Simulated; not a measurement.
# TiO2: field gradients as cell or settings change, part 3 of 4

More tests of how the quadrupolar parameters of TiO2 respond to changes of cell, atoms or settings. The cell is an entry of the Crystallography Open Database (COD). Its positions were relaxed in an earlier run. Planned: z stretched by -3 %, ions relaxed; z stretched by -2 %, ions relaxed; z stretched by -1 %, ions relaxed; z stretched by +1 %, ions relaxed.

DFT, PBE, plane-wave PAW, default files, scalar-relativistic, frozen cores. Earlier steps stand in the parts before.

### 4 Z stretched by -1 %, ions relaxed

input.yaml

```yaml
crystal:
  lattice:
    - [5.145, 0.0, 0.0]
    - [0.0, 9.185, 0.0]
    - [0.0, 0.0, 5.39253]
  atoms:
    - { symbol: Ti, position: [0.1386016114, 0.1289863995, 0.9055767491] }
    - { symbol: Ti, position: [0.6386016114, 0.3710136005, 0.0944232509] }
    - { symbol: Ti, position: [0.8613983886, 0.6289863995, 0.5944232509] }
    - { symbol: Ti, position: [0.3613983886, 0.8710136005, 0.4055767491] }
    - { symbol: Ti, position: [0.8613983886, 0.8710136005, 0.0944232509] }
    - { symbol: Ti, position: [0.3613983886, 0.6289863995, 0.9055767491] }
    - { symbol: Ti, position: [0.1386016114, 0.3710136005, 0.4055767491] }
    - { symbol: Ti, position: [0.6386016114, 0.1289863995, 0.5944232509] }
    - { symbol: O, position: [0.4646122033, 0.2298869778, 0.8912570825] }
    - { symbol: O, position: [0.9646122033, 0.2701130222, 0.1087429175] }
    - { symbol: O, position: [0.5353877967, 0.7298869778, 0.6087429175] }
    - { symbol: O, position: [0.0353877967, 0.7701130222, 0.3912570825] }
    - { symbol: O, position: [0.5353877967, 0.7701130222, 0.1087429175] }
    - { symbol: O, position: [0.0353877967, 0.7298869778, 0.8912570825] }
    - { symbol: O, position: [0.4646122033, 0.2701130222, 0.3912570825] }
    - { symbol: O, position: [0.9646122033, 0.2298869778, 0.6087429175] }
    - { symbol: O, position: [0.8160539177, 0.0097705752, 0.8506325943] }
    - { symbol: O, position: [0.3160539177, 0.4902294248, 0.1493674057] }
    - { symbol: O, position: [0.1839460823, 0.5097705752, 0.6493674057] }
    - { symbol: O, position: [0.6839460823, 0.9902294248, 0.3506325943] }
    - { symbol: O, position: [0.1839460823, 0.9902294248, 0.1493674057] }
    - { symbol: O, position: [0.6839460823, 0.5097705752, 0.8506325943] }
    - { symbol: O, position: [0.8160539177, 0.4902294248, 0.3506325943] }
    - { symbol: O, position: [0.3160539177, 0.0097705752, 0.6493674057] }
kpoints:
  mp_grid: { grid: [5, 3, 5] }
scf:
  occupations: { method: fermi_dirac, width: 0.02 }
hamiltonian:
  xc: pbe
  pseudopotentials: { kind: paw, frozen_core: stored }
output:
  forces: true
  stress: true
  populations: true
  efg: { quadrupole_moments_barn: { Ti: 0.247, O: -0.02558 } }
relax:
  f_tol: 0.02
  max_steps: 60
```

On the command line:

```console
$ dft run input.yaml --threads 4 --pin off --max-ram 8192MiB --backend cpu --events-out ev --progress --plain --runs-dir out
```

Log:

```text
Warning: output.stress: scf.convergence.dr2_threshold = 1e-7 eV (the SCF's general default) is looser than the 2.4e-9 eV advised for a printed stress (1e-10 eV for each atom of the cell: 24). What an SCF threshold leaves in a stress goes as its square root, and in the free energy as the threshold itself, and one threshold admits the most on a small cell: of the crystals measured, under no hybrid functional and no lock of the moments, on runs that ended without the residual-converged pass, on stresses that held no estimate of that error, the worst erred by over 100 MPa in a component at 1e-7 eV an atom and by under 5 at 1e-10. Every solve of this run answers to scf.convergence.dr2_threshold, and the tensor of one is reported: a single SCF on the reported geometry and on this run's grids (its basis.xc_grid and basis.ecutrho_ratio typed), with scf.convergence.dr2_threshold at 2.4e-9 eV or tighter, prints it and tightens no other solve. Else set scf.convergence.dr2_threshold to 2.4e-9 eV or tighter. The threshold is an SCF's pass mark: one that does not reach it within its budget of iterations ends unconverged, or closes short of it on a stop that the run arms, and scf.convergence.dr2_threshold's page says what that costs each kind of run
Warning: RAYON_NUM_THREADS=4 ignored (pool sized by the plan → 4); use --threads N
Engine: dft, x86_64-unknown-linux-gnu
Pseudopotentials: kind: paw
Pseudopotential: Ti, paw, valence charge 12, recommended cutoff 420 eV (normal), Ti.paw
Pseudopotential: O, paw, valence charge 6, recommended cutoff 420 eV (normal), O.paw
Functional definition: PBE
  parameter kappa = 0.804
  parameter beta = 0.06672455060314922
  exchange = pbe_x(kappa = kappa, mu = beta*pi^2/3)
  correlation = pbe_c(beta = beta)
Crystal: 24 atoms, lattice volume = 254.834 Å³
Basis set: ecut = 420 eV, 4977 PW (Γ), exchange–correlation on 72×128×80 points (8 copies of the dense FFT grid, shifted against one another)
Bands: 120, of which v1, the nominal top of the filled ones, is band 96 counted from 1 (95 counted from 0)
Symmetry: 8 space group operations
Space group: Pbca (ITA 61), of the structure as read, at distance tolerance 6.3e-5 Å
k-points: 18 of 75
Non-local potential: Ti, projectors of the file, l = 0: 3, l = 1: 2, l = 2: 3, l = 3: 1
Non-local potential: O, projectors of the file, l = 0: 2, l = 1: 2, l = 2: 1
PAW form: soft (Blöchl's): semilocal exchange-correlation on the pseudo side does not see the compensation charge
PAW one-centre angular grid: Ti, 590 points (default); XC on 64 Gauss nodes
PAW one-centre angular grid: O, 110 points (default); XC on 64 Gauss nodes
Initial density: superposition of atomic densities (neutral atoms: chi_scale 0, normalization atom), corrected by the library's trained network
Initial wavefunctions: pseudopotential atomic-orbital guess
Functional: x = pbe(κ = 0.804, μ = 0.2195149727645171), c = pbe(β = 0.06672455060314922)
SCF iter   1: F=—  HF=-29109.439611 eV  |F-HF|=—  |Δ(HF+E_count)|=         —  Δρ=3.61e-3  dr2=1.06e-2  ethr=1.77e-3  ⟨swp⟩=5.0  Hψ=7969  notcnv=0  defer=50
preconditioner: auto → Resta (q_TF=auto, 2.603 Å⁻¹)  ε∞=8.4  [insulator: Δε(μ)=2.394 eV  Ē_g=9.669 eV  σ=0.020 eV  W_gap=1.00  n_scr=66 (ndim 8)  ℏωp=26.3 eV  f_vac=0.038  D(μ)=0.00/eV (n_scr^D=0)  ε∞_Penn≈8.4]
SCF iter   2: F=—  HF=-29109.442950 eV  |F-HF|=—  |Δ(HF+E_count)|=   3.34e-3  Δρ=1.90e-3  dr2=2.81e-3  ethr=5.50e-6  ⟨swp⟩=2.8  Hψ=4109  notcnv=0  defer=111
SCF iter   3: F=—  HF=-29109.445130 eV  |F-HF|=—  |Δ(HF+E_count)|=   2.18e-3  Δρ=8.90e-4  dr2=1.35e-3  ethr=1.46e-6  ⟨swp⟩=2.0  Hψ=3168  notcnv=0  defer=111
SCF iter   4: F=—  HF=-29109.445313 eV  |F-HF|=—  |Δ(HF+E_count)|=   1.83e-4  Δρ=1.66e-4  dr2=5.88e-5  ethr=7.05e-7  ⟨swp⟩=2.0  Hψ=2741  notcnv=0  defer=111
SCF iter   5: F=—  HF=-29109.445338 eV  |F-HF|=—  |Δ(HF+E_count)|=   2.42e-5  Δρ=1.02e-4  dr2=2.14e-5  ethr=3.06e-8  ⟨swp⟩=2.0  Hψ=3020  notcnv=0  defer=111
SCF iter   6: F=-29109.445344 eV  HF=-29109.445343 eV  |F-HF|=1.10e-6  |Δ(HF+E_count)|=   5.31e-6  Δρ=3.75e-5  dr2=3.05e-6  ethr=5.21e-9  ⟨swp⟩=4.0  Hψ=6534  notcnv=0
SCF 1 converged in 6 iterations: F = -29109.445344 eV  dr2 = 3.05e-6
relax step   1: F+E_penalty+E_count = -29109.44534403 eV  Δ(F+E_penalty+E_count) = +0.000e0 eV  max|allowed force component| = 7.940e-2 eV/Å  Δτ_max = 0.0000 Å  (6 SCF iters, dr2 threshold 1.00e-5 eV, accepted)
Initial density: handed on by an earlier stage of this run
Initial wavefunctions: those handed on with the density
iter 1 solved again at ethr=1.22e-7 eV; its pass at ethr=3.10e-3 eV (dr2=2.34e-4 eV) is discarded
SCF iter   1: F=—  HF=-29109.446906 eV  |F-HF|=—  |Δ(HF+E_count)|=         —  Δρ=4.54e-4  dr2=2.47e-4  ethr=1.22e-7  ⟨swp⟩=2.0  Hψ=5975  notcnv=0  defer=281
preconditioner: auto → Resta (q_TF=auto, 2.603 Å⁻¹)  ε∞=8.4  [insulator: Δε(μ)=2.398 eV  Ē_g=9.673 eV  σ=0.020 eV  W_gap=1.00  n_scr=66 (ndim 8)  ℏωp=26.3 eV  f_vac=0.041  D(μ)=0.00/eV (n_scr^D=0)  ε∞_Penn≈8.4]
SCF iter   2: F=—  HF=-29109.446918 eV  |F-HF|=—  |Δ(HF+E_count)|=   1.21e-5  Δρ=2.53e-4  dr2=9.12e-5  ethr=1.22e-7  ⟨swp⟩=2.4  Hψ=2743  notcnv=0  defer=281
SCF iter   3: F=—  HF=-29109.447295 eV  |F-HF|=—  |Δ(HF+E_count)|=   3.77e-4  Δρ=1.71e-4  dr2=6.44e-5  ethr=4.75e-8  ⟨swp⟩=2.1  Hψ=2902  notcnv=0  defer=281
SCF iter   4: F=—  HF=-29109.447284 eV  |F-HF|=—  |Δ(HF+E_count)|=   1.02e-5  Δρ=3.13e-5  dr2=1.74e-6  ethr=3.36e-8  ⟨swp⟩=2.0  Hψ=2849  notcnv=0  defer=281
SCF iter   5: F=—  HF=-29109.447285 eV  |F-HF|=—  |Δ(HF+E_count)|=   3.64e-7  Δρ=1.81e-5  dr2=7.57e-7  ethr=9.09e-10  ⟨swp⟩=2.0  Hψ=3031  notcnv=0  defer=281
SCF iter   6: F=-29109.447285 eV  HF=-29109.447285 eV  |F-HF|=3.63e-8  |Δ(HF+E_count)|=   1.76e-8  Δρ=4.75e-6  dr2=4.35e-8  ethr=5.21e-11  ⟨swp⟩=3.0  Hψ=7547  notcnv=0
SCF 2 converged in 6 iterations: F = -29109.447285 eV  dr2 = 4.35e-8
relax step   2: F+E_penalty+E_count = -29109.44728484 eV  Δ(F+E_penalty+E_count) = -1.941e-3 eV  max|allowed force component| = 4.291e-2 eV/Å  Δτ_max = 0.0037 Å  (6 SCF iters, accepted)
SCF iter   1: F=—  HF=-29109.448051 eV  |F-HF|=—  |Δ(HF+E_count)|=         —  Δρ=4.35e-4  dr2=3.19e-4  ethr=1.12e-6  ⟨swp⟩=2.0  Hψ=3972  notcnv=0  defer=281
preconditioner: auto → Resta (q_TF=auto, 2.603 Å⁻¹)  ε∞=8.4  [insulator: Δε(μ)=2.384 eV  Ē_g=9.669 eV  σ=0.020 eV  W_gap=1.00  n_scr=66 (ndim 8)  ℏωp=26.3 eV  f_vac=0.041  D(μ)=0.00/eV (n_scr^D=0)  ε∞_Penn≈8.4]
SCF iter   2: F=—  HF=-29109.447997 eV  |F-HF|=—  |Δ(HF+E_count)|=   5.33e-5  Δρ=2.36e-4  dr2=1.09e-4  ethr=1.66e-7  ⟨swp⟩=1.1  Hψ=2487  notcnv=0  defer=278
SCF iter   3: F=—  HF=-29109.447983 eV  |F-HF|=—  |Δ(HF+E_count)|=   1.39e-5  Δρ=1.41e-4  dr2=4.02e-5  ethr=5.66e-8  ⟨swp⟩=2.1  Hψ=2937  notcnv=0  defer=278
SCF iter   4: F=—  HF=-29109.448381 eV  |F-HF|=—  |Δ(HF+E_count)|=   3.97e-4  Δρ=2.91e-5  dr2=1.67e-6  ethr=2.09e-8  ⟨swp⟩=2.0  Hψ=2830  notcnv=0  defer=278
SCF iter   5: F=—  HF=-29109.448381 eV  |F-HF|=—  |Δ(HF+E_count)|=   4.53e-7  Δρ=6.32e-6  dr2=1.02e-7  ethr=8.70e-10  ⟨swp⟩=2.0  Hψ=3006  notcnv=0  defer=278
SCF iter   6: F=-29109.448381 eV  HF=-29109.448381 eV  |F-HF|=6.77e-10  |Δ(HF+E_count)|=   4.64e-8  Δρ=2.25e-6  dr2=1.66e-8  ethr=5.21e-11  ⟨swp⟩=4.0  Hψ=5930  notcnv=0
SCF 3 converged in 6 iterations: F = -29109.448381 eV  dr2 = 1.66e-8
relax step   3: F+E_penalty+E_count = -29109.44838131 eV  Δ(F+E_penalty+E_count) = -1.096e-3 eV  max|allowed force component| = 2.732e-2 eV/Å  Δτ_max = 0.0035 Å  (6 SCF iters, accepted)
SCF iter   1: F=—  HF=-29109.449411 eV  |F-HF|=—  |Δ(HF+E_count)|=         —  Δρ=9.47e-4  dr2=1.50e-3  ethr=2.77e-6  ⟨swp⟩=2.0  Hψ=4366  notcnv=0  defer=278
preconditioner: auto → Resta (q_TF=auto, 2.603 Å⁻¹)  ε∞=8.4  [insulator: Δε(μ)=2.362 eV  Ē_g=9.666 eV  σ=0.020 eV  W_gap=1.00  n_scr=66 (ndim 8)  ℏωp=26.3 eV  f_vac=0.041  D(μ)=0.00/eV (n_scr^D=0)  ε∞_Penn≈8.4]
SCF iter   2: F=—  HF=-29109.449085 eV  |F-HF|=—  |Δ(HF+E_count)|=   3.26e-4  Δρ=4.94e-4  dr2=4.18e-4  ethr=7.80e-7  ⟨swp⟩=2.1  Hψ=3351  notcnv=0  defer=275
SCF iter   3: F=—  HF=-29109.449009 eV  |F-HF|=—  |Δ(HF+E_count)|=   7.57e-5  Δρ=3.13e-4  dr2=2.34e-4  ethr=2.17e-7  ⟨swp⟩=2.0  Hψ=3026  notcnv=0  defer=275
SCF iter   4: F=—  HF=-29109.448964 eV  |F-HF|=—  |Δ(HF+E_count)|=   4.54e-5  Δρ=5.84e-5  dr2=6.07e-6  ethr=1.22e-7  ⟨swp⟩=2.0  Hψ=2749  notcnv=0  defer=275
SCF iter   5: F=—  HF=-29109.449333 eV  |F-HF|=—  |Δ(HF+E_count)|=   3.69e-4  Δρ=3.20e-5  dr2=2.17e-6  ethr=3.16e-9  ⟨swp⟩=2.0  Hψ=3030  notcnv=0  defer=275
SCF iter   6: F=-29109.449333 eV  HF=-29109.449333 eV  |F-HF|=5.69e-8  |Δ(HF+E_count)|=   1.84e-7  Δρ=7.05e-6  dr2=6.83e-8  ethr=5.21e-11  ⟨swp⟩=3.0  Hψ=7836  notcnv=0
SCF 4 converged in 6 iterations: F = -29109.449333 eV  dr2 = 6.83e-8
relax step   4: F+E_penalty+E_count = -29109.44933312 eV  Δ(F+E_penalty+E_count) = -9.518e-4 eV  max|allowed force component| = 9.876e-3 eV/Å  Δτ_max = 0.0060 Å  (6 SCF iters, accepted)
NSCF: frozen V_eff on 18 k-points
the band table was solved once a step of the walk had ended and its energy, with any forces and stress, was formed, with the checks that follow a solve (9248 applications of the Hamiltonian). They found nothing against the state; the energy, forces and stress were not computed again (output.eigenvalues in the input reference)
SCF converged after 6 iterations
Free energy (F): -29109.449333 eV
Harris-Foulkes:  -29109.449333 eV  (|F-HF|=5.69e-8)
Internal energy: -29109.449333 eV  (E = F + TS)
E sigma→0 (E₀):  -29109.449333 eV
Fermi energy:    9.615668 eV
--- Per-component energies (eV) ---
  E_band       = -1626.570979
  E_kinetic    = 4996.442594
  E_local      = -12915.111128  (includes V_loc(G=0)·N_el)
  E_nonlocal   = 787.453680
  E_hartree    = 4954.468342
  E_xc         = -1972.665816
  E_vxc        = -2498.473342  (∫ρ·V_xc dr)
  E_paw        = -10889.991600  (= ΣΔE_a)
  E_vpaw       = -1905.858566  (= ΣTr[D̂ρ^β])
  E_aug_tail   = 0.040457  (compensation charges beyond the density's cutoff)
  E_ewald      = -14070.085864
  E_smearing   = -0.000000  (= −TS)
  E_closure    = 0.000000  (closes the sum)
  Σ components = -29109.449333   (vs F -29109.449333, Δ=0.00e0)
--- Forces (eV/Å), atoms counted from 1 ---
  atom   1  Ti     0.00532389     0.00477350    -0.00587727
  atom   2  Ti     0.00532389    -0.00477350     0.00587727
  atom   3  Ti    -0.00532389     0.00477350     0.00587727
  atom   4  Ti    -0.00532389    -0.00477350    -0.00587727
  atom   5  Ti    -0.00532389    -0.00477350     0.00587727
  atom   6  Ti    -0.00532389     0.00477350    -0.00587727
  atom   7  Ti     0.00532389    -0.00477350    -0.00587727
  atom   8  Ti     0.00532389     0.00477350     0.00587727
  atom   9  O     -0.00393322    -0.00987619    -0.00004502
  atom  10  O     -0.00393322     0.00987619     0.00004502
  atom  11  O      0.00393322    -0.00987619     0.00004502
  atom  12  O      0.00393322     0.00987619    -0.00004502
  atom  13  O      0.00393322     0.00987619     0.00004502
  atom  14  O      0.00393322    -0.00987619    -0.00004502
  atom  15  O     -0.00393322     0.00987619    -0.00004502
  atom  16  O     -0.00393322    -0.00987619     0.00004502
  atom  17  O     -0.00228229     0.00337524    -0.00228400
  atom  18  O     -0.00228229    -0.00337524     0.00228400
  atom  19  O      0.00228229     0.00337524     0.00228400
  atom  20  O      0.00228229    -0.00337524    -0.00228400
  atom  21  O      0.00228229    -0.00337524     0.00228400
  atom  22  O      0.00228229     0.00337524    -0.00228400
  atom  23  O     -0.00228229    -0.00337524    -0.00228400
  atom  24  O     -0.00228229     0.00337524     0.00228400
  max |Σ_I F_I| component: 2.17e-18 eV/Å
--- Stress (GPa, compression-positive) ---
        5.830763       0.000000       0.000000
        0.000000       6.568502       0.000000
        0.000000       0.000000       8.329661
  P = ⅓ Tr σ = 6.9096 GPa (69.096 kbar)
--- PAW observables at the nuclei: V_zz in 10²¹ V/m², potentials from the cell's mean, atoms counted from 1 ---
  atom   1  Ti V_zz =    +2.111386   η = 0.6029   by run symmetry: allowed   C_q = +12.6101 MHz
            electrostatic potential = -2526.898588 V   contact ρ = none
  atom   2  Ti V_zz =    +2.111386   η = 0.6029   by run symmetry: allowed   C_q = +12.6101 MHz
            electrostatic potential = -2526.898588 V   contact ρ = none
  atom   3  Ti V_zz =    +2.111386   η = 0.6029   by run symmetry: allowed   C_q = +12.6101 MHz
            electrostatic potential = -2526.898588 V   contact ρ = none
  atom   4  Ti V_zz =    +2.111386   η = 0.6029   by run symmetry: allowed   C_q = +12.6101 MHz
            electrostatic potential = -2526.898588 V   contact ρ = none
  atom   5  Ti V_zz =    +2.111386   η = 0.6029   by run symmetry: allowed   C_q = +12.6101 MHz
            electrostatic potential = -2526.898588 V   contact ρ = none
  atom   6  Ti V_zz =    +2.111386   η = 0.6029   by run symmetry: allowed   C_q = +12.6101 MHz
            electrostatic potential = -2526.898588 V   contact ρ = none
  atom   7  Ti V_zz =    +2.111386   η = 0.6029   by run symmetry: allowed   C_q = +12.6101 MHz
            electrostatic potential = -2526.898588 V   contact ρ = none
  atom   8  Ti V_zz =    +2.111386   η = 0.6029   by run symmetry: allowed   C_q = +12.6101 MHz
            electrostatic potential = -2526.898588 V   contact ρ = none
  atom   9  O  V_zz =    -2.461545   η = 0.7948   by run symmetry: allowed   C_q = +1.5225 MHz
            electrostatic potential = -624.405848 V   contact ρ = none
  atom  10  O  V_zz =    -2.461545   η = 0.7948   by run symmetry: allowed   C_q = +1.5225 MHz
            electrostatic potential = -624.405848 V   contact ρ = none
  atom  11  O  V_zz =    -2.461545   η = 0.7948   by run symmetry: allowed   C_q = +1.5225 MHz
            electrostatic potential = -624.405848 V   contact ρ = none
  atom  12  O  V_zz =    -2.461545   η = 0.7948   by run symmetry: allowed   C_q = +1.5225 MHz
            electrostatic potential = -624.405848 V   contact ρ = none
  atom  13  O  V_zz =    -2.461545   η = 0.7948   by run symmetry: allowed   C_q = +1.5225 MHz
            electrostatic potential = -624.405848 V   contact ρ = none
  atom  14  O  V_zz =    -2.461545   η = 0.7948   by run symmetry: allowed   C_q = +1.5225 MHz
            electrostatic potential = -624.405848 V   contact ρ = none
  atom  15  O  V_zz =    -2.461545   η = 0.7948   by run symmetry: allowed   C_q = +1.5225 MHz
            electrostatic potential = -624.405848 V   contact ρ = none
  atom  16  O  V_zz =    -2.461545   η = 0.7948   by run symmetry: allowed   C_q = +1.5225 MHz
            electrostatic potential = -624.405848 V   contact ρ = none
  atom  17  O  V_zz =    +2.008401   η = 0.9047   by run symmetry: allowed   C_q = -1.2422 MHz
            electrostatic potential = -624.414615 V   contact ρ = none
  atom  18  O  V_zz =    +2.008401   η = 0.9047   by run symmetry: allowed   C_q = -1.2422 MHz
            electrostatic potential = -624.414615 V   contact ρ = none
  atom  19  O  V_zz =    +2.008401   η = 0.9047   by run symmetry: allowed   C_q = -1.2422 MHz
            electrostatic potential = -624.414615 V   contact ρ = none
  atom  20  O  V_zz =    +2.008401   η = 0.9047   by run symmetry: allowed   C_q = -1.2422 MHz
            electrostatic potential = -624.414615 V   contact ρ = none
  atom  21  O  V_zz =    +2.008401   η = 0.9047   by run symmetry: allowed   C_q = -1.2422 MHz
            electrostatic potential = -624.414615 V   contact ρ = none
  atom  22  O  V_zz =    +2.008401   η = 0.9047   by run symmetry: allowed   C_q = -1.2422 MHz
            electrostatic potential = -624.414615 V   contact ρ = none
  atom  23  O  V_zz =    +2.008401   η = 0.9047   by run symmetry: allowed   C_q = -1.2422 MHz
            electrostatic potential = -624.414615 V   contact ρ = none
  atom  24  O  V_zz =    +2.008401   η = 0.9047   by run symmetry: allowed   C_q = -1.2422 MHz
            electrostatic potential = -624.414615 V   contact ρ = none
--- Band table (eV; the first three rows and the last of 18) ---
[... 4 lines left out ...]
--- Relaxed structure (4 steps of the walk, 4 accepted, 0 SCFs on fresh bases) ---
  F+E_penalty+E_count = -29109.44933312 eV   max|allowed force component| = 9.876e-3 eV/Å
  atoms:
    - { symbol: Ti, position: [0.13877576503831615, 0.12903474610281734, 0.9044983152531864] }
    - { symbol: Ti, position: [0.6387757650383161, 0.37096525389718266, 0.09550168474681371] }
    - { symbol: Ti, position: [0.8612242349616838, 0.6290347461028174, 0.5955016847468138] }
    - { symbol: Ti, position: [0.3612242349616837, 0.8709652538971827, 0.4044983152531864] }
    - { symbol: Ti, position: [0.8612242349616838, 0.8709652538971827, 0.09550168474681371] }
    - { symbol: Ti, position: [0.3612242349616837, 0.6290347461028174, 0.9044983152531864] }
    - { symbol: Ti, position: [0.13877576503831615, 0.37096525389718266, 0.4044983152531864] }
    - { symbol: Ti, position: [0.6387757650383161, 0.12903474610281734, 0.5955016847468138] }
    - { symbol: O, position: [0.46362331646216376, 0.23026771340947277, 0.8907461225396911] }
    - { symbol: O, position: [0.9636233164621638, 0.2697322865905273, 0.10925387746030897] }
    - { symbol: O, position: [0.5363766835378362, 0.7302677134094728, 0.609253877460309] }
    - { symbol: O, position: [0.03637668353783615, 0.7697322865905273, 0.39074612253969104] }
    - { symbol: O, position: [0.5363766835378362, 0.7697322865905273, 0.10925387746030897] }
    - { symbol: O, position: [0.03637668353783615, 0.7302677134094728, 0.8907461225396911] }
    - { symbol: O, position: [0.46362331646216376, 0.2697322865905273, 0.39074612253969104] }
    - { symbol: O, position: [0.9636233164621638, 0.23026771340947277, 0.609253877460309] }
    - { symbol: O, position: [0.8161653138877977, 0.009306997715643644, 0.8492191069050165] }
    - { symbol: O, position: [0.3161653138877976, 0.4906930022843564, 0.15078089309498371] }
    - { symbol: O, position: [0.1838346861122024, 0.5093069977156437, 0.6507808930949838] }
    - { symbol: O, position: [0.6838346861122023, 0.9906930022843564, 0.34921910690501623] }
    - { symbol: O, position: [0.1838346861122024, 0.9906930022843564, 0.15078089309498371] }
    - { symbol: O, position: [0.6838346861122023, 0.5093069977156437, 0.8492191069050165] }
    - { symbol: O, position: [0.8161653138877977, 0.4906930022843564, 0.34921910690501623] }
    - { symbol: O, position: [0.3161653138877976, 0.009306997715643644, 0.6507808930949838] }
--- Löwdin populations: 24 sites ---
  site symbol       q [e]
     0     Ti     10.6556
     1     Ti     10.6556
     2     Ti     10.6556
     3     Ti     10.6556
     4     Ti     10.6556
     5     Ti     10.6556
     6     Ti     10.6556
     7     Ti     10.6556
     8      O      6.6564
     9      O      6.6564
    10      O      6.6564
    11      O      6.6564
    12      O      6.6564
    13      O      6.6564
    14      O      6.6564
    15      O      6.6564
    16      O      6.6101
    17      O      6.6101
    18      O      6.6101
    19      O      6.6101
    20      O      6.6101
    21      O      6.6101
    22      O      6.6101
    23      O      6.6101
  spilling = 0.003246 (of n_electrons = 192.000000)
```

Run time: 24 s. Hardware: 4 threads of Intel Xeon Platinum 8488C (Sapphire Rapids), shared host; peak memory 1.2 GiB.

Step by step:

| step | energy change (eV) | largest force component (eV/Å) |
| --- | --- | --- |
| 1 | 0.0000 | 0.079 |
| 2 | -0.0019 | 0.043 |
| 3 | -0.0030 | 0.027 |
| 4 | -0.0040 | 0.010 |

Atom 23 and its like (O) moved farthest, 0.009 Å; the mean move was 0.007 Å.

State: gap on the mesh 2.36 eV, largest force 0.011 eV/Å, pressure 6.9 GPa.

Against step 2 (V_zz in 10²¹ V/m²):

| site | atoms | V_zz, step 2 | V_zz, step 4 | η, step 2 | η, step 4 |
| --- | --- | --- | --- | --- | --- |
| Ti | 1, 2, 3, … | 2.37 | 2.11 | 0.37 | 0.60 |
| O9 | 9, 10, 11, … | -2.42 | -2.46 | 0.71 | 0.79 |
| O17 | 17, 18, 19, … | 1.87 | 2.01 | 0.94 | 0.90 |

The sizes of the gradients above 0.15 moved by 8 % in the median, 11 % at the site that moves most (small gradients counted from 0.15; Ti, 2.37 to 2.11). With rigid cores the core electrons don't respond to the crystal's field.

(Continued in part 4 of 4.)
